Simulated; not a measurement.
**YbAg (Pm-3m): displacement scan with seeded SCF runs in Python**

Wanted for YbAg (Pm-3m): a displacement scan with seeded SCF runs.

All numbers are computed with an electronic-structure code through its Python package. Level of theory: DFT r2SCAN, plane waves, PAW.

## Step 1: Starting point

The structure is cubic, space group Pm-3m (No. 221). Conventional cell: a = 3.679 Å, b = 3.679 Å, c = 3.679 Å, α = 90.00°, β = 90.00°, γ = 90.00°. Yb (site symmetry m-3m) has 8 Ag at 3.19 Å as nearest neighbours. Ag (site symmetry m-3m) is surrounded by 8 Yb at 3.19 Å.

The script holds or builds the structure itself.

## Step 2: The code

The input, walk_ybag.py:

```python
import warnings

import dft as az
import numpy as np
import pandas as pd


def main() -> None:
    warnings.simplefilter("ignore", az.DeckWarning)

    vectors = np.array([
        [3.6787, 0.0, 0.0],
        [0.0, 3.6787, 0.0],
        [0.0, 0.0, 3.6787],
    ])
    structure = (
        az.Lattice.of(vectors)
        .atom("Yb", [0.5, 0.5, 0.5])
        .atom("Ag", [0.0, 0.0, 0.0])
    )

    start = np.array(structure.resolved().sites[0].position)
    previous, rows = None, []
    for step in range(6):
        target = start + step * 0.005 * np.eye(3)[0]
        job = (
            structure.move(0, to=target).calculation()
            .occupations("methfessel_paxton", width=0.1)
            .pseudopotentials("paw")
            .functional("r2scan")
            .kpoints(mesh=(5, 5, 5))
            .basis(500)
            .forces()
        )
        session = job.session()
        if previous is not None:
            session.seed_next_step(previous)
        previous = session.plan(retain="wavefunctions").execute()
        report = previous.report
        shift = float(np.linalg.norm((target - start) @ np.array(report["lattice"]["cell_ang"])))
        rows.append((step, shift, report["lagrangian_ev"], float(np.linalg.norm(report["forces_ev_ang"][0])), report["n_iterations"], report["n_symmetry_ops"]))
    rows = [(row[0], row[1], 1000 * (row[2] - rows[0][2]), *row[3:]) for row in rows]
    print(pd.DataFrame(rows, columns=["step", "moved A", "dE meV", "force on it eV/A", "iterations", "symmetry operations"]).round(4).to_string(index=False))


if __name__ == "__main__":
    main()
```

## Step 3: The input behind the calls

The package turns the script's settings into the engine's input (first run):

```yaml
crystal:
  lattice:
    - [3.6787, 0.0, 0.0]
    - [0.0, 3.6787, 0.0]
    - [0.0, 0.0, 3.6787]
  atoms:
    - { symbol: Yb, position: [0.5, 0.5, 0.5] }
    - { symbol: Ag, position: [0.0, 0.0, 0.0] }
basis:
  ecutwfc: 500.0
kpoints:
  mp_grid:
    grid: [5, 5, 5]
hamiltonian:
  xc: r2scan
  pseudopotentials:
    kind: paw
scf:
  occupations:
    method: methfessel_paxton
    width: 0.1
output:
  forces: true
```

## Step 4: Running it

Started as:

```bash
$ python walk_ybag.py
```

Standard output:

```text
 step  moved A  dE meV  force on it eV/A  iterations  symmetry operations
    0   0.0000  0.0000            0.0000          18                   48
    1   0.0184  0.3804            0.0413           8                    8
    2   0.0368  1.5218            0.0827           8                    8
    3   0.0552  3.4247            0.1242           8                    8
    4   0.0736  6.0901            0.1658           7                    8
    5   0.0920  9.5193            0.2074           7                    8
```

Wall time 41 s (1 thread of Arm Neoverse V2, shared host); peak memory 0.52 GiB.

## Step 5: Inputs of later runs

The engine's inputs for some of the other runs:

Run 3, against run 1:

```diff
@@ -7 +7 @@
-    - { symbol: Yb, position: [0.5, 0.5, 0.5] }
+    - { symbol: Yb, position: [0.51, 0.5, 0.5] }
```

Run 4, against run 1:

```diff
@@ -7 +7 @@
-    - { symbol: Yb, position: [0.5, 0.5, 0.5] }
+    - { symbol: Yb, position: [0.515, 0.5, 0.5] }
```

Run 5, against run 1:

```diff
@@ -7 +7 @@
-    - { symbol: Yb, position: [0.5, 0.5, 0.5] }
+    - { symbol: Yb, position: [0.52, 0.5, 0.5] }
```

Lines on the test bed's own set-up are left out of the output.

## Step 6: Run by run

From the records of these 6 runs:

| run | shift of atom 1 from run 1 (Å) | energy from run 1 (meV/atom) | SCF cycles | CPU time (s) |
| --- | --- | --- | --- | --- |
| 1 | 0.000 | 0.00 | 18 | 4 |
| 2 | 0.018 | 0.19 | 8 | 7.5 |
| 3 | 0.037 | 0.76 | 8 | 7.4 |
| 4 | 0.055 | 1.71 | 8 | 7.5 |
| 5 | 0.074 | 3.05 | 7 | 6.4 |
| 6 | 0.092 | 4.76 | 7 | 6.3 |

Energies are free energies F = E - TS of the smeared occupations. 

## Step 7: Outcome

| quantity | value |
| --- | --- |
| runs compared | 6 |
| range of energy | 4.76 meV/atom |
| lowest point, shift of atom 1 from run 1 (Å) | 0.000 |

The lowest point is at the first value of the scan; the highest lies 4.8 meV/atom above it. Notes:
- For a metal this k-point mesh is coarse: on a finer one energies can move by several to tens of meV an atom and pressures by half a GPa or more, differences at one mesh by less.
- The first step keeps the crystal's symmetry; the moved atom lowers it.
